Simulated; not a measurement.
**CoMo2S4 (100): surface energy and levels**

Aim: for CoMo2S4, relax the bulk, then compute energy, relaxation and work function or band edges of the (100) face.

Computed with an electronic-structure code (DFT PBE, scalar-relativistic, plane waves, PAW, unless a step's input says otherwise).

## 1. The system as given

It takes space group C2/m (No. 12, monoclinic). Conventional cell: a = 12.696 Å, b = 3.277 Å, c = 5.897 Å, α = 90.00°, β = 115.50°, γ = 90.00°. Co (site symmetry 2/m) has 6 S at 2.36 to 2.44 Å as nearest neighbours. Mo (site symmetry m) is surrounded by 6 S at 2.37 to 2.57 Å. S (site symmetry m) has 2 Co at 2.44 Å and 3 Mo at 2.50 to 2.57 Å as nearest neighbours. S (site symmetry m) is surrounded by 1 Co at 2.36 Å and 3 Mo at 2.37 to 2.39 Å.

Structure file:

```cif
data_structure
_symmetry_space_group_name_H-M 'P 1'
_symmetry_Int_Tables_number 1
_cell_length_a 6.5561
_cell_length_b 6.5561
_cell_length_c 5.8970
_cell_angle_alpha 114.634
_cell_angle_beta 114.634
_cell_angle_gamma 28.945
_cell_volume 110.73
loop_
_atom_site_label
_atom_site_type_symbol
_atom_site_fract_x
_atom_site_fract_y
_atom_site_fract_z
_atom_site_occupancy
Co1 Co 0.00000 0.00000 0.00000 1
Mo1 Mo 0.74310 0.74310 0.69050 1
Mo2 Mo 0.25690 0.25690 0.30950 1
S1 S 0.63780 0.63780 0.97720 1
S2 S 0.36220 0.36220 0.02280 1
S3 S 0.89550 0.89550 0.55890 1
S4 S 0.10450 0.10450 0.44110 1
```

The structure comes from the Crystallography Open Database.

## 2. A first look at the start

Contents of input.yaml:

```yaml
crystal:
  lattice:
    - [6.3480818518, -1.6385, 0.0]
    - [6.3480818518, 1.6385, 0.0]
    - [-2.5385014927, 0.0, 5.3226560793]
  atoms:
    - { symbol: Co, position: [0.0, 0.0, 0.0], spin: 3.0 }
    - { symbol: Mo, position: [0.7431, 0.7431, 0.6905], spin: 1.0 }
    - { symbol: Mo, position: [0.2569, 0.2569, 0.3095], spin: 1.0 }
    - { symbol: S, position: [0.6378, 0.6378, 0.9772] }
    - { symbol: S, position: [0.3622, 0.3622, 0.0228] }
    - { symbol: S, position: [0.8955, 0.8955, 0.5589] }
    - { symbol: S, position: [0.1045, 0.1045, 0.4411] }
basis:
  ecutwfc: 420
kpoints:
  mp_grid: { grid: [6, 6, 4] }
hamiltonian:
  xc: pbe
scf:
  occupations: { method: gaussian, width: 0.1 }
  lower_state_search: "off"
output:
  forces: true
  stress: true
  eigenvalues: true
  populations: true
magnetization:
  spin_polarized: true
```

The log of the run (excerpt; [...] marks lines left out):

```text
Warning: RAYON_NUM_THREADS=1 ignored (pool sized by the plan → 1); use --threads N
[...]
Pseudopotentials: kind: paw
Pseudopotential: Co, paw, valence charge 17, recommended cutoff 420 eV (normal), Co.paw
Pseudopotential: Mo, paw, valence charge 14, recommended cutoff 420 eV (normal), Mo.paw
Pseudopotential: S, paw, valence charge 6, recommended cutoff 420 eV (normal), S.paw
Functional definition: PBE
[...]
Crystal: 7 atoms, lattice volume = 110.725 Å³
Basis set: ecut = 420 eV, 2167 PW (Γ), FFT grids on a1−a2, a2, a3, exchange–correlation on 48×90×80 points (8 copies of the dense FFT grid, shifted against one another)
Bands: 45, of which v1, the nominal top of the filled ones, is band 35 counted from 1 (34 counted from 0)
[...]
  atom   4  S     -0.40183596     0.00000000    -0.15897333
  atom   5  S      0.40183596     0.00000000     0.15897333
  atom   6  S      0.33195611     0.00000000     0.37406496
  atom   7  S     -0.33195611     0.00000000    -0.37406496
[...]
--- Stress (GPa, compression-positive) ---
        0.249329       0.000000       0.123006
        0.000000      -1.678445       0.000000
        0.123005       0.000000      -0.599990
  P = ⅓ Tr σ = -0.6764 GPa (-6.764 kbar)
--- Band table (eV; the first three rows and the last of 94) ---
[...]
--- Löwdin populations: 7 sites ---
  site symbol       q [e]    m [muB]
     0     Co     16.3934     1.3739
     1     Mo     13.7094    -0.0040
     2     Mo     13.7094    -0.0040
     3      S      6.2567     0.0575
     4      S      6.2567     0.0575
     5      S      6.0635     0.0295
     6      S      6.0635     0.0295
  spilling = 0.007934 (of n_electrons = 69.000000)
```

It took 66 s on 1 thread of an Arm CPU, shared host; peak memory 0.59 GiB.

By site:

| atom | moment in the atom's sphere (μB) | Löwdin electrons |
| --- | --- | --- |
| Co1 | 1.38 | 16.39 |
| Mo2 | 0.00 | 13.71 |
| Mo3 | 0.00 | 13.71 |
| S4 | 0.04 | 6.26 |
| S5 | 0.04 | 6.26 |
| S6 | 0.02 | 6.06 |
| S7 | 0.02 | 6.06 |

The Löwdin counts miss 0.55 of the 69 electrons, which the atomic orbitals do not span, so they are no charges.

From the probe: pressure -0.7 GPa, largest force 0.50 eV/Å, gap on this mesh none (metal). The gap decides the next run's mesh: 12×12×8 points.

## 3. The relaxation

Contents of input.yaml:

```yaml
crystal:
  lattice:
    - [6.3480818518, -1.6385, 0.0]
    - [6.3480818518, 1.6385, 0.0]
    - [-2.5385014927, 0.0, 5.3226560793]
  atoms:
    - { symbol: Co, position: [0.0, 0.0, 0.0], spin: 1.52 }
    - { symbol: Mo, position: [0.7431, 0.7431, 0.6905] }
    - { symbol: Mo, position: [0.2569, 0.2569, 0.3095] }
    - { symbol: S, position: [0.6378, 0.6378, 0.9772] }
    - { symbol: S, position: [0.3622, 0.3622, 0.0228] }
    - { symbol: S, position: [0.8955, 0.8955, 0.5589] }
    - { symbol: S, position: [0.1045, 0.1045, 0.4411] }
basis:
  ecutwfc: 420
kpoints:
  mp_grid: { grid: [12, 12, 8] }
hamiltonian:
  xc: pbe
scf:
  occupations: { method: gaussian, width: 0.1 }
output:
  forces: true
  stress: true
  eigenvalues: true
  populations: true
magnetization:
  spin_polarized: true
relax:
  adjacent_minimum: "off"
  f_tol: 0.005
  max_steps: 80
  cell: { stress_tol: 0.05 }
```

The log of the run:

```text
Warning: RAYON_NUM_THREADS=1 ignored (pool sized by the plan → 1); use --threads N
basis.fft_grid_basis auto: the FFT boxes are laid along the combinations [[1, -1, 0], [0, 1, 0], [0, 0, 1]] of the cell's own vectors, 3.277, 6.556 and 5.897 Å long. The dense box has 24×45×40 points. Along the cell's own vectors, as sized, it would have 45×45×40, 1.88 times as many. Of the 4 symmetry operations that the crystal satisfies within crystal.symmetry.tolerance (time reversal apart; of a slab, those that keep its plane) the dense box along the cell's own vectors carries 4, and the one as laid loses 2 of those. basis.fft_grid_basis: typed keeps the cell's own vectors: state it where this run's energies or levels are differenced outside the engine with another run's, or held beside a run that keeps those vectors.
Engine: dft, aarch64-unknown-linux-gnu
Pseudopotentials: kind: paw
Pseudopotential: Co, paw, valence charge 17, recommended cutoff 420 eV (normal), Co.paw
Pseudopotential: Mo, paw, valence charge 14, recommended cutoff 420 eV (normal), Mo.paw
Pseudopotential: S, paw, valence charge 6, recommended cutoff 420 eV (normal), S.paw
Functional definition: PBE
  parameter kappa = 0.804
  parameter beta = 0.06672455060314922
  exchange = pbe_x(kappa = kappa, mu = beta*pi^2/3)
  correlation = pbe_c(beta = beta)
Crystal: 7 atoms, lattice volume = 110.725 Å³
Basis set: ecut = 420 eV, 2167 PW (Γ), FFT grids on a1−a2, a2, a3, exchange–correlation on 48×90×80 points (8 copies of the dense FFT grid, shifted against one another)
Bands: 43, of which v1, the nominal top of the filled ones, is band 35 counted from 1 (34 counted from 0)
Symmetry: 4 space group operations
Space group: C2/m (ITA 12), of the structure as read, at distance tolerance 4.8e-5 Å
Magnetic group: BNS 12.58 (UNI 65), of the structure as read, at distance tolerance 4.8e-5 Å
k-points: 320 of 1152
Non-local potential: Co, projectors of the file, l = 0: 3, l = 1: 2, l = 2: 3, l = 3: 1
Non-local potential: Mo, projectors of the file, l = 0: 3, l = 1: 2, l = 2: 2, l = 3: 1
Non-local potential: S, projectors of the file, l = 0: 2, l = 1: 2, l = 2: 2
PAW form: soft (Blöchl's): semilocal exchange-correlation on the pseudo side does not see the compensation charge
PAW one-centre angular grid: Co, 590 points (default); XC on 64 Gauss nodes
PAW one-centre angular grid: Mo, 590 points (default); XC on 64 Gauss nodes
PAW one-centre angular grid: S, 110 points (default); XC on 64 Gauss nodes
Initial density: superposition of atomic densities (chi_scale 0.1, normalization cell, long waves kept (reshape's long-wave potential 0.11 eV rms))
Starting moments: Σ|m| = 1.52 μB on 1 of 7 sites
Initial wavefunctions: pseudopotential atomic-orbital guess
Functional: x = pbe(κ = 0.804, μ = 0.2195149727645171), c = pbe(β = 0.06672455060314922)
SCF iter   1: F=—  HF=-18651.954946 eV  |F-HF|=—  |Δ(HF+E_count)|=         —  Δρ=8.65e-2 (↑8.23e-2 ↓8.65e-2)  dr2=5.08e1  dr2_m=9.36e-2  M=1.516 μB ∫|m|=1.568 μB  β_m=0.30  ethr=3.10e-3  ⟨swp⟩=6.9  Hψ=109852  notcnv=0
Mixer restart at iter 1: flushing history
preconditioner: auto → Kerker (q_TF=auto, 2.521 Å⁻¹)  [metal: Δε(μ)=0.002 eV  Ē_g=8.221 eV  σ=0.100 eV  W_gap=0.01  n_scr=34 (ndim 8)  ℏωp=23.7 eV  f_vac=0.000  D(μ)=4.20/eV (n_scr^D=38)]
spin=Collinear: Kerker preconditioning applied to the charge; magnetization (m = ρ↑ − ρ↓) channel mixes plain (no charge-response kernel on spin).
SCF iter   2: F=—  HF=-18651.823537 eV  |F-HF|=—  |Δ(HF+E_count)|=   1.31e-1  Δρ=3.43e-2 (↑3.08e-2 ↓3.43e-2)  dr2=9.98e0  dr2_m=5.94e-2  M=1.574 μB ∫|m|=1.686 μB  β_m=0.37  ethr=3.10e-3  ⟨swp⟩=3.0  Hψ=62757  notcnv=0  defer=1256
SCF iter   3: F=—  HF=-18650.880246 eV  |F-HF|=—  |Δ(HF+E_count)|=   9.43e-1  Δρ=1.78e-2 (↑1.42e-2 ↓1.78e-2)  dr2=2.53e0  dr2_m=1.64e-2  M=1.518 μB ∫|m|=1.683 μB  β_m=0.41  ethr=3.10e-3  ⟨swp⟩=3.3  Hψ=51672  notcnv=0  defer=1312
SCF iter   4: F=—  HF=-18650.765011 eV  |F-HF|=—  |Δ(HF+E_count)|=   1.15e-1  Δρ=1.11e-2 (↑1.11e-2 ↓9.17e-3)  dr2=5.63e-1  dr2_m=9.71e-3  M=1.444 μB ∫|m|=1.654 μB  β_m=0.71  ethr=3.10e-3  ⟨swp⟩=2.0  Hψ=35414  notcnv=0  defer=1311
SCF iter   5: F=—  HF=-18650.669224 eV  |F-HF|=—  |Δ(HF+E_count)|=   9.58e-2  Δρ=6.99e-3 (↑6.74e-3 ↓6.99e-3)  dr2=1.40e-1  dr2_m=5.41e-4  M=1.391 μB ∫|m|=1.625 μB  β_m=0.85  ethr=8.16e-4  ⟨swp⟩=2.2  Hψ=50698  notcnv=0  defer=1369
SCF iter   6: F=—  HF=-18650.694176 eV  |F-HF|=—  |Δ(HF+E_count)|=         —  Δρ=7.40e-3 (↑1.71e-3 ↓7.40e-3)  dr2=6.57e-2  dr2_m=1.77e-2  M=1.470 μB ∫|m|=1.719 μB  β_m=0.85  ethr=2.03e-4  ⟨swp⟩=2.0  Hψ=46257  notcnv=0  defer=1371
Mixer restart at iter 6: flushing history
SCF iter   7: F=—  HF=-18650.709052 eV  |F-HF|=—  |Δ(HF+E_count)|=   1.49e-2  Δρ=1.10e-2 (↑1.10e-2 ↓3.48e-3)  dr2=1.40e-1  dr2_m=1.66e-2  M=1.544 μB ∫|m|=1.794 μB  β_m=0.70  ethr=9.52e-5  ⟨swp⟩=2.0  Hψ=57688  notcnv=0  defer=1326
SCF iter   8: F=—  HF=-18650.695636 eV  |F-HF|=—  |Δ(HF+E_count)|=   1.34e-2  Δρ=4.99e-3 (↑6.24e-4 ↓4.99e-3)  dr2=2.23e-2  dr2_m=6.33e-3  M=1.533 μB ∫|m|=1.795 μB  β_m=0.38  ethr=9.52e-5  ⟨swp⟩=2.0  Hψ=54797  notcnv=0  defer=1324
SCF iter   9: F=—  HF=-18650.694543 eV  |F-HF|=—  |Δ(HF+E_count)|=   1.09e-3  Δρ=1.53e-3 (↑1.47e-3 ↓1.53e-3)  dr2=2.96e-3  dr2_m=2.00e-3  M=1.551 μB ∫|m|=1.818 μB  β_m=0.57  ethr=3.24e-5  ⟨swp⟩=2.0  Hψ=40839  notcnv=0  defer=1336
SCF iter  10: F=—  HF=-18650.694559 eV  |F-HF|=—  |Δ(HF+E_count)|=   1.57e-5  Δρ=3.40e-4 (↑2.44e-4 ↓3.40e-4)  dr2=1.91e-4  dr2_m=5.67e-5  M=1.578 μB ∫|m|=1.856 μB  β_m=0.78  ethr=4.30e-6  ⟨swp⟩=2.2  Hψ=37634  notcnv=0  defer=1328
SCF iter  11: F=—  HF=-18650.694630 eV  |F-HF|=—  |Δ(HF+E_count)|=   7.08e-5  Δρ=5.55e-4 (↑7.51e-5 ↓5.55e-4)  dr2=3.33e-4  dr2_m=7.61e-5  M=1.584 μB ∫|m|=1.866 μB  β_m=0.78  ethr=2.77e-7  ⟨swp⟩=2.0  Hψ=49541  notcnv=0  defer=1327
SCF iter  12: F=—  HF=-18650.694650 eV  |F-HF|=—  |Δ(HF+E_count)|=   2.03e-5  Δρ=2.15e-4 (↑2.15e-4 ↓5.07e-5)  dr2=4.89e-5  dr2_m=1.29e-5  M=1.593 μB ∫|m|=1.879 μB  β_m=0.81  ethr=2.77e-7  ⟨swp⟩=2.0  Hψ=44043  notcnv=0  defer=1328
SCF iter  13: F=—  HF=-18650.694662 eV  |F-HF|=—  |Δ(HF+E_count)|=   1.18e-5  Δρ=7.65e-5 (↑1.73e-5 ↓7.65e-5)  dr2=4.05e-6  dr2_m=1.85e-6  M=1.591 μB ∫|m|=1.876 μB  β_m=0.91  ethr=7.09e-8  ⟨swp⟩=2.1  Hψ=32785  notcnv=0  defer=1329
SCF iter  14: F=—  HF=-18650.694664 eV  |F-HF|=—  |Δ(HF+E_count)|=   1.95e-6  Δρ=1.55e-5 (↑1.07e-5 ↓1.55e-5)  dr2=6.25e-7  dr2_m=1.37e-8  M=1.590 μB ∫|m|=1.875 μB  β_m=0.95  ethr=5.87e-9  ⟨swp⟩=2.1  Hψ=36537  notcnv=0  defer=1329
SCF iter  15: F=—  HF=-18650.694664 eV  |F-HF|=—  |Δ(HF+E_count)|=   1.04e-7  Δρ=4.77e-6 (↑2.46e-6 ↓4.77e-6)  dr2=7.69e-8  dr2_m=3.27e-9  M=1.590 μB ∫|m|=1.875 μB  β_m=0.98  ethr=9.05e-10  ⟨swp⟩=2.2  Hψ=46361  notcnv=0  defer=1329
SCF iter  16: F=-18650.694664 eV  HF=-18650.694664 eV  |F-HF|=7.02e-9  |Δ(HF+E_count)|=   1.41e-8  Δρ=2.02e-6 (↑1.06e-6 ↓2.02e-6)  dr2=1.33e-8  dr2_m=4.35e-10  M=1.590 μB ∫|m|=1.875 μB  ethr=1.11e-10  ⟨swp⟩=9.3  Hψ=111216  notcnv=0
SCF 1 converged in 16 iterations: F = -18650.694664 eV  dr2 = 1.33e-8
relax step   1: F+E_penalty+E_count = -18650.69466388 eV  Δ(F+E_penalty+E_count) = +0.000e0 eV  max|allowed force component| = 4.586e-1 eV/Å  Δτ_max = 0.0000 Å  P = -0.607 GPa  Ω = 110.725 Å³  (16 SCF iters, dr2 threshold 1.00e-7 eV, accepted)
[... from here on, the SCF cycles and remarks between the steps are left out ...]
relax step   2: F+E_penalty+E_count = -18650.73743224 eV  Δ(F+E_penalty+E_count) = -4.277e-2 eV  max|allowed force component| = 4.856e-1 eV/Å  Δτ_max = 0.0543 Å  P = -0.996 GPa  Ω = 109.027 Å³  energy of the carried Pulay correction = +3.756e-4 eV  (13 SCF iters, dr2 threshold 7.00e-7 eV, accepted)
relax step   3: F+E_penalty+E_count = -18650.79998781 eV  Δ(F+E_penalty+E_count) = -6.256e-2 eV  max|allowed force component| = 1.740e-1 eV/Å  Δτ_max = 0.0671 Å  P = +0.401 GPa  Ω = 106.444 Å³  energy of the carried Pulay correction = +9.580e-4 eV  (13 SCF iters, dr2 threshold 7.00e-7 eV, accepted)
relax step   4: F+E_penalty+E_count = -18650.82078711 eV  Δ(F+E_penalty+E_count) = -2.080e-2 eV  max|allowed force component| = 1.314e-1 eV/Å  Δτ_max = 0.0170 Å  P = +0.009 GPa  Ω = 106.600 Å³  energy of the carried Pulay correction = +9.224e-4 eV  (13 SCF iters, dr2 threshold 7.00e-7 eV, accepted)
relax step   5: F+E_penalty+E_count = -18650.82530735 eV  Δ(F+E_penalty+E_count) = -4.520e-3 eV  max|allowed force component| = 3.796e-2 eV/Å  Δτ_max = 0.0098 Å  P = -0.037 GPa  Ω = 106.702 Å³  energy of the carried Pulay correction = +8.994e-4 eV  (10 SCF iters, dr2 threshold 7.00e-7 eV, accepted)
relax step   6: F+E_penalty+E_count = -18650.82537684 eV  Δ(F+E_penalty+E_count) = -6.949e-5 eV  max|allowed force component| = 3.936e-2 eV/Å  Δτ_max = 0.0110 Å  P = -0.103 GPa  Ω = 106.706 Å³  energy of the carried Pulay correction = +8.985e-4 eV  (10 SCF iters, dr2 threshold 9.01e-8 eV, accepted)
relax step   7: F+E_penalty+E_count = -18650.82581887 eV  Δ(F+E_penalty+E_count) = -4.420e-4 eV  max|allowed force component| = 3.632e-3 eV/Å  Δτ_max = 0.0055 Å  P = -0.001 GPa  Ω = 106.648 Å³  energy of the carried Pulay correction = +9.117e-4 eV  (8 SCF iters, dr2 threshold 2.47e-7 eV, accepted)
relax step   8: F+E_penalty+E_count = -18650.82502689 eV  Δ(F+E_penalty+E_count) = +7.920e-4 eV  max|allowed force component| = 3.668e-3 eV/Å  Δτ_max = 0.0000 Å  P = -0.004 GPa  Ω = 106.648 Å³  stress off target by 3.44e-2 GPa  SCF on the basis re-selected at this cell (its energy is not comparable with the rows above)  (11 SCF iters)
basis re-selected at this cell: Δ(F+E_penalty+E_count) = +7.920e-4 eV, ΔP = -0.002 GPa vs the last step (what re-selecting the basis moved, of the pressure what is left beyond the Pulay correction that the steps carried, after the strain that the cell walked since its last selection, with what the two solves' SCF thresholds leave and, on support functions, any second-order correction that the steps lacked; it is no measure of the basis error at this ecutwfc). This SCF's stress stands 3.44e-2 GPa from its target on what of the cell is left free (relax.cell.stress_tol is 5.00e-2 GPa) and its largest allowed force component is 3.67e-3 eV/Å (relax.f_tol is 5.00e-3 eV/Å): within both
SCF converged after 11 iterations
Magnetization: 0.0000 μB (34.5000 up, 34.5000 down)
Absolute magnetization: 0.0000 μB (∫|ρ↑−ρ↓|, with the PAW one-centre terms)
Spin contamination: 0.0000 ħ² per cell (⟨S²⟩ above its minimum at these occupations)
Per-site moments (μB) at R_I (Å): [(5.400213652303983e-6, 0.9520767664713625), (3.744869433957389e-8, 0.9766144998581774), (3.744869434046734e-8, 0.9766144998581783), (-3.792227541210835e-9, 0.9623698262872532), (-3.792227510634824e-9, 0.9623698262872521), (1.052340420334555e-7, 0.9520767664713625), (1.0523404201599992e-7, 0.952076766471363)]
Free energy (F): -18650.825027 eV
Harris-Foulkes:  -18650.825027 eV  (|F-HF|=7.28e-11)
Internal energy: -18650.807224 eV  (E = F + TS)
E sigma→0 (E₀):  -18650.816125 eV
Entropy (-TS):   -0.017803 eV (-2.543 meV/atom)
Fermi energy:    13.783722 eV
--- Per-component energies (eV) ---
  E_band       = -502.899217
  E_kinetic    = 1771.158916
  E_local      = -6869.185982  (includes V_loc(G=0)·N_el)
  E_nonlocal   = 859.172853
  E_hartree    = 2776.876098
  E_xc         = -916.789462
  E_vxc        = -1016.603951  (∫ρ·V_xc dr)
  E_paw        = -10322.003468  (= ΣΔE_a)
  E_vpaw       = -801.192858  (= ΣTr[D̂ρ^β])
  E_aug_tail   = 0.000149  (compensation charges beyond the density's cutoff)
  E_ewald      = -5950.036328
  E_smearing   = -0.017803  (= −TS)
  E_closure    = -0.000000  (closes the sum)
  Σ components = -18650.825027   (vs F -18650.825027, Δ=0.00e0)
--- Forces (eV/Å), atoms counted from 1 ---
  atom   1  Co     0.00000000     0.00000000     0.00000000
  atom   2  Mo     0.00092601     0.00000000     0.00164563
  atom   3  Mo    -0.00092601     0.00000000    -0.00164563
  atom   4  S     -0.00236680     0.00000000    -0.00366810
  atom   5  S      0.00236680     0.00000000     0.00366810
  atom   6  S      0.00070117     0.00000000     0.00199491
  atom   7  S     -0.00070117     0.00000000    -0.00199491
  max |Σ_I F_I| component: 0.00e0 eV/Å
--- Stress (GPa, compression-positive) ---
       -0.017803       0.000000       0.025052
        0.000000       0.003672       0.000000
        0.025052       0.000000       0.003354
  P = ⅓ Tr σ = -0.0036 GPa (-0.036 kbar)
--- Band table (eV; the first three rows and the last of 640) ---
  k-point 0 ↑: bands = ["-81.0390", "-47.6694", "-47.5774", "-44.4586", "-44.3669", "-44.2577", "-21.9981", "-21.8521", "-21.7939", "-21.7150", "-21.5864", "-21.4407", "-1.8908", "-0.0627", "0.2143", "0.2412", "6.0119", "6.4904", "7.2176", "8.9072", "9.1154", "9.4725", "9.4808", "10.0534", "10.7502", "11.0878", "11.2482", "11.6505", "12.1437", "12.3596", "12.3917", "12.7306", "12.8058", "12.8975", "13.5634", "14.1257", "14.9320", "15.0418", "15.3903", "16.2098", "16.4557", "16.5977", "16.9401"]
[... 3 lines left out ...]
--- Relaxed structure (7 steps of the walk, 7 accepted, 1 SCFs on fresh bases) ---
  F+E_penalty+E_count = -18650.82502689 eV   max|allowed force component| = 3.668e-3 eV/Å   (the final SCF, on the basis selected at the relaxed cell)
  cell:  # Å, volume = 106.6478 Å³
    - [6.192183684058181, -1.601302257123861, -7.456655355602788e-5]
    - [6.192183684058181, 1.601302257123861, -7.456655355602788e-5]
    - [-2.476222705401424, 0.0, 5.3778291159484874]
  atoms:
    - { symbol: Co, position: [-8.472040629816237e-20, -8.472040629816237e-20, -6.983852678055693e-20] }
    - { symbol: Mo, position: [0.7391307323780687, 0.7391307323780687, 0.682358828816208] }
    - { symbol: Mo, position: [0.2608692676219314, 0.2608692676219314, 0.31764117118379204] }
    - { symbol: S, position: [0.6319373801078867, 0.6319373801078867, 0.9765567683129031] }
    - { symbol: S, position: [0.3680626198921135, 0.3680626198921135, 0.02344323168709682] }
    - { symbol: S, position: [0.9020559062198598, 0.9020559062198598, 0.5717541386328671] }
    - { symbol: S, position: [0.09794409378014021, 0.09794409378014021, 0.428245861367133] }
--- Löwdin populations: 7 sites ---
  site symbol       q [e]    m [muB]
     0     Co     16.4906     0.0000
     1     Mo     13.7367     0.0000
     2     Mo     13.7367     0.0000
     3      S      6.2098     0.0000
     4      S      6.2098     0.0000
     5      S      6.0224     0.0000
     6      S      6.0224     0.0000
  spilling = 0.008284 (of n_electrons = 69.000000)
```

Run time: 36 min. Hardware: 1 thread of an Arm CPU, shared host; peak memory 1.8 GiB.

Step by step:

| step | energy from step 1 (eV/cell) | largest force component (eV/Å) | pressure (GPa) | volume (Å³) |
| --- | --- | --- | --- | --- |
| 1 | 0.0000 | 0.4586 | -0.61 | 110.73 |
| 2 | -0.0428 | 0.4856 | -1.00 | 109.03 |
| 3 | -0.1053 | 0.1740 | 0.40 | 106.44 |
| 4 | -0.1261 | 0.1314 | 0.01 | 106.60 |
| 5 | -0.1306 | 0.0380 | -0.04 | 106.70 |
| 6 | -0.1307 | 0.0394 | -0.10 | 106.71 |
| 7 | -0.1312 | 0.0036 | 0.00 | 106.65 |
| 8 | -0.1304 | 0.0037 | 0.00 | 106.65 |

Step 1 is the start. Step 8 repeats the geometry before it on a plane-wave basis chosen anew for that cell, so its energy need not be comparable with the rows above.

Lengths and angles in the start's conventional setting:

|  | before | after | change |
| --- | --- | --- | --- |
| a (Å) | 12.696 | 12.384 | -2.5 % |
| b (Å) | 3.277 | 3.203 | -2.3 % |
| c (Å) | 5.897 | 5.921 | +0.4 % |
| β (°) | 115.50 | 114.72 | -0.7 % |
| volume (Å³/atom) | 15.82 | 15.24 | -3.7 % |
| shortest distance (Å) | 2.357 | 2.308 | -2.1 % |
| space group (0.01 Å) | C2/m | C2/m | same |

The run keeps the 4 symmetry operations of the start, so it could not have lowered the symmetry.

Per atom:

| atom | Löwdin electrons |
| --- | --- |
| Co1 | 16.49 |
| Mo2 | 13.74 |
| Mo3 | 13.74 |
| S4 | 6.21 |
| S5 | 6.21 |
| S6 | 6.02 |
| S7 | 6.02 |

The Löwdin counts miss 0.57 of the 69 electrons, which the atomic orbitals do not span, so they are no charges.

(Part 1 of 3 ends here.)
